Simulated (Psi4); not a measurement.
**H2 (hydrogen): wB97X-V/aug-cc-pVTZ**

Aim: the vertical singlet–triplet gap of H2 (hydrogen) at wB97X-V/aug-cc-pVTZ, from 2 runs. 

Program for the calculation: Psi4 1.11.

9 further runs of the same task are left out: 7 that didn't finish, 2 set aside as unsound or not needed.

**Experimental background.**

H₂ is two protons held by a single σ bond made of one electron pair, and its light nuclei make zero-point motion and isotopic mass matter in almost every measured energy. Coulomb explosion imaging of a supersonic jet gives an equilibrium distance of 1.34 a.u., from a Morse fit to the measured potential [9]. This is unusually short against the accepted value of about 1.4 a.u. and is a poor test of a calculated bond length.

The strength of the bond has been measured very precisely in D₂. Laser spectroscopy of a supersonic beam gives an adiabatic ionization energy of 124745.39374 ± 0.00003 cm⁻¹ between rovibrational ground levels, and a thermochemical cycle then gives D₀ = 36748.36228 ± 0.00003 cm⁻¹ for the centroid of the N = 0 level [5]. The static well depth of D₂ is greater than D₀ by the zero-point energy, roughly 0.19 eV. The static adiabatic ionization energy lies above the measured one by roughly 0.09 eV, because the ion is more weakly bound and has less zero-point energy.

Rotation of H₂ appears in the Raman spectrum of para-enriched gas at about 3 bar and room temperature, with lines at 355 (J = 0→2), 586 (1→3), 812 (2→4) and 1032 cm⁻¹ (3→5) [6]. High in the ground-state well, the v = 11 levels of H₂ with J = 1, 3, 4 and 5 lie at 32937.7554 ± 0.0016, 33186.4791 ± 0.0016, 33380.1025 ± 0.0033 and 33615.5371 ± 0.0018 cm⁻¹ above v = 0, J = 0; they were extracted from two-photon EF–X transitions using known EF level energies [7]. They test the anharmonic part of the potential, not a harmonic frequency.

Electronic excitation weakens the bond. In VUV absorption of D₂, the B state has its v = 0 and v = 1 levels (J = 0) at 90633.47 and 91575.79 cm⁻¹ above the ground level, each ± 0.03 cm⁻¹ [4], a much smaller vibrational spacing than in the ground state. The C ¹Πᵤ⁻ level with v = 0, J = 1 lies at 99424.672 ± 0.006 cm⁻¹, an earlier laser value quoted in [4]. The Q(1) line of the D–X (0,0) band of D₂ is at 113162.66 ± 0.06 cm⁻¹ [8].

Electron energy loss shows broader envelopes. Fits averaged over beam energies of 14–25 keV put the main excitation peak at 12.67 ± 0.02 eV in H₂ and 12.80 ± 0.04 eV in D₂, for gas at about 30 K [2]. A fit with three excitation peaks at 18.6 keV, on gas with 96 % D₂, gives 11.793 ± 0.020, 12.730 ± 0.005 and 14.875 ± 0.011 eV [3]. The two D₂ values near 12.8 eV are not the same quantity: the first is the only excitation peak in its fit, the second is one of three.

The closed shell interacts only weakly with rare gases. At room temperature, the second virial coefficient of the deuteron shielding of dilute D₂, after subtraction of an estimated bulk susceptibility term, is −0.55 ± 0.20 in He, 0.27 ± 0.09 in Ne and −3.78 ± 0.62 ppm mL/mol in Ar [1]. The Ne value is a small difference of two large terms and is opposite in sign to the calculated −0.38 ppm mL/mol, so its sign is not secure.

Sources

[1] "Weak intermolecular interactions in gas-phase NMR" (2011, arXiv:1107.5261)
[2] "Electron scattering on hydrogen and deuterium molecules at 14-25 keV by the "Troitsk nu-mass" experiment" (2016, arXiv:1603.04243)
[3] "Precision measurement of the electron energy-loss function in tritium and deuterium gas for the KATRIN experiment" (2021, arXiv:2105.06930)
[4] "VUV Fourier-transform absorption study of the Lyman and Werner bands in D2" (2012, arXiv:1204.3024)
[5] "Improved Ionization and Dissociation Energies of the Deuterium Molecule" (2022, arXiv:2202.00532)
[6] "Reconversion of Parahydrogen Gas in Surfactant-Coated Glass NMR Tubes" (2023, doi:10.3390/molecules28052329)
[7] "Precision measurements and test of molecular theory in highly excited vibrational states of H2 (v = 11)" (2016, doi:10.1007/s00340-016-6570-1)
[8] "VUV Spectroscopic Study of the D^1\Pi State of Molecular Deuterium" (2013, arXiv:1301.0415)
[9] "Determination of the He-He, Ne-Ne, Ar-Ar, and H$_{2}$ interaction potential by wave function imaging" (2018, arXiv:1802.02787)

The runs below aren't set against these values.

## Step 1: The molecule

H2: 2 atoms, total charge 0, spin state singlet. As SMILES, `[H][H]`. The shape is that of a PBE0-D4/def2-TZVP optimisation.

Bond lengths: H1–H2 0.746 Å.

## Step 2: A single-point energy at wB97X-V/aug-cc-pVTZ

Contents of run_ase.py:

```python
import numpy as np
from ase.calculators.psi4 import Psi4
from ase import Atoms

atoms = Atoms(['H', 'H'], positions=[
    [0.319300, -0.099200, 0.165500],
    [-0.319300, 0.099200, -0.165500],
])
calc = Psi4(atoms=atoms, method='wb97x-v', basis='aug-cc-pVTZ', memory='1600MB', num_threads=1, charge=0, multiplicity=1, label='calc')
calc.psi4.set_options({'puream': True, 'e_convergence': 1e-09, 'd_convergence': 1e-08, 'scf_type': 'pk', 'dft_radial_points': 99, 'dft_spherical_points': 590})
atoms.calc = calc

print(f'energy: {atoms.get_potential_energy():.6f} eV')
```

Started as:

```bash
python run_ase.py
```

calc.dat:

```text
[...]
  Running in c1 symmetry.
[...]
  Nuclear repulsion =    0.709214241018519
[...]
  Multiplicity = 1
[...]
  Nalpha       = 1
  Nbeta        = 1
[...]
    Number of basis functions: 46
[...]
   @RKS iter   1:    -1.17172797424322   -2.80315e-01   7.37222e-04 DIIS/ADIIS
[...]
   @RKS iter   6:    -1.17263972860326   -3.05800e-12   2.14750e-09 DIIS
[...]
    Orbital Energies [Eh]
    ---------------------
    Doubly Occupied:
       1A     -0.539730
    Virtual:
       2A      0.054854     3A      0.056477     4A      0.172370
       5A      0.195001     6A      0.195001     7A      0.281217
       8A      0.295666     9A      0.295666    10A      0.396434
      11A      0.398978    12A      0.694134    13A      0.752148
      14A      0.752148    15A      0.853435    16A      0.853435
      17A      0.856901    18A      0.856901    19A      0.863787
      20A      1.004231    21A      1.019059    22A      1.019060
      23A      1.034772    24A      1.034772    25A      1.435750
[...]
  @RKS Final Energy:    -1.17263972860326
   => Energetics <=
    Nuclear Repulsion Energy =              0.7092142410185192
    One-Electron Energy =                  -2.4977984557021315
    Two-Electron Energy =                   0.9556195621716949
    DFT Exchange-Correlation Energy =      -0.3485797553057950
    Empirical Dispersion Energy =           0.0000000000000000
    VV10 Nonlocal Energy =                  0.0089046792144541
    Total Energy =                         -1.1726397286032586
[...]
 Multipole Moments:
 ------------------------------------------------------------------------------------
     Multipole            Electronic (a.u.)      Nuclear  (a.u.)        Total (a.u.)
 ------------------------------------------------------------------------------------
 L = 1.  Multiply by 2.5417464519 to convert [e a0] to [Debye]
 Dipole X            :         -0.0000000            0.0000000           -0.0000000
 Dipole Y            :         -0.0000000            0.0000000           -0.0000000
 Dipole Z            :         -0.0000000            0.0000000           -0.0000000
 Magnitude           :                                                    0.0000000
[...]
```

The script printed:

```text
energy: -31.909152 eV
```

It took 3.9 s on 1 thread of AMD EPYC 9R45 (Zen 5), shared host; peak memory 0.37 GiB.

## Step 3: The triplet

Contents of h2.inp:

```
memory 1600 MB

molecule {
  0 3
  H      0.319300    -0.099200     0.165500
  H     -0.319300     0.099200    -0.165500
  units angstrom
  symmetry c1
}

set {
  reference uks
  puream true
  e_convergence 1e-09
  d_convergence 1e-08
  scf_type pk
  dft_radial_points 99
  dft_spherical_points 590
  maxiter 100
}

e_tot, wfn = energy("wb97x-v/aug-cc-pVTZ", return_wfn=True)
print_variables()
```

Started as:

```bash
psi4 h2.inp h2.out -n 1
```

h2.out:

```text
[...]
  Running in c1 symmetry.
[...]
  Nuclear repulsion =    0.709214241018519
[...]
  Multiplicity = 3
[...]
  Nalpha       = 2
  Nbeta        = 0
[...]
    Number of basis functions: 46
[...]
   @UKS iter   1:    -0.73256896031334    1.58844e-01   3.54932e-03 DIIS/ADIIS
[...]
   @UKS iter   8:    -0.78701895173471   -2.59590e-11   6.08939e-09 DIIS
[...]
   @S^2 Observed:                2.000000000E+00
[...]
    Orbital Energies [Eh]
    ---------------------
    Alpha Occupied:
       1A     -0.794504     2A     -0.195215
    Alpha Virtual:
       3A      0.031081     4A      0.080459     5A      0.141132
       6A      0.141132     7A      0.229651     8A      0.262005
       9A      0.262005    10A      0.332539    11A      0.335248
      12A      0.607022    13A      0.683091    14A      0.683097
      15A      0.728156    16A      0.728156    17A      0.784723
      18A      0.784723    19A      0.787206    20A      0.936956
      21A      0.959968    22A      0.959972    23A      0.971437
      24A      0.971437    25A      1.295609    26A      1.733545
[...]
  @UKS Final Energy:    -0.78701895173471
   => Energetics <=
    Nuclear Repulsion Energy =              0.7092142410185193
    One-Electron Energy =                  -1.8453625101210172
    Two-Electron Energy =                   0.6415070864303976
    DFT Exchange-Correlation Energy =      -0.3011413276603732
    Empirical Dispersion Energy =           0.0000000000000000
    VV10 Nonlocal Energy =                  0.0087635585977632
    Total Energy =                         -0.7870189517347104
[...]
 Multipole Moments:
 ------------------------------------------------------------------------------------
     Multipole            Electronic (a.u.)      Nuclear  (a.u.)        Total (a.u.)
 ------------------------------------------------------------------------------------
 L = 1.  Multiply by 2.5417464519 to convert [e a0] to [Debye]
 Dipole X            :          0.0000000            0.0000000            0.0000000
 Dipole Y            :         -0.0000000            0.0000000           -0.0000000
 Dipole Z            :         -0.0000000            0.0000000           -0.0000000
 Magnitude           :                                                    0.0000000
[...]
```

Run time: 5.4 s. Hardware: 1 thread of AMD EPYC 9R45 (Zen 5), shared host; peak memory 0.37 GiB.

## Step 4: Summary of results

Level: wB97X-V/aug-cc-pVTZ.

| quantity | value |
| --- | --- |
| singlet: total energy | -1.17264 Eh |
| singlet: dipole moment | 0.00 D |
| singlet: HOMO energy | -14.69 eV |
| singlet: LUMO energy | 1.49 eV |
| singlet: HOMO–LUMO gap | 16.18 eV |
| triplet: total energy | -0.78702 Eh |
| triplet: dipole moment | 0.00 D |
| triplet: HOMO energy (highest over α and β) | -5.31 eV |
| triplet: ⟨S²⟩ | 2.000 |
| vertical energy of the triplet above the singlet | 10.493 eV |

In words: At this shape the triplet lies 10.49 eV (1012 kJ/mol) above the singlet.
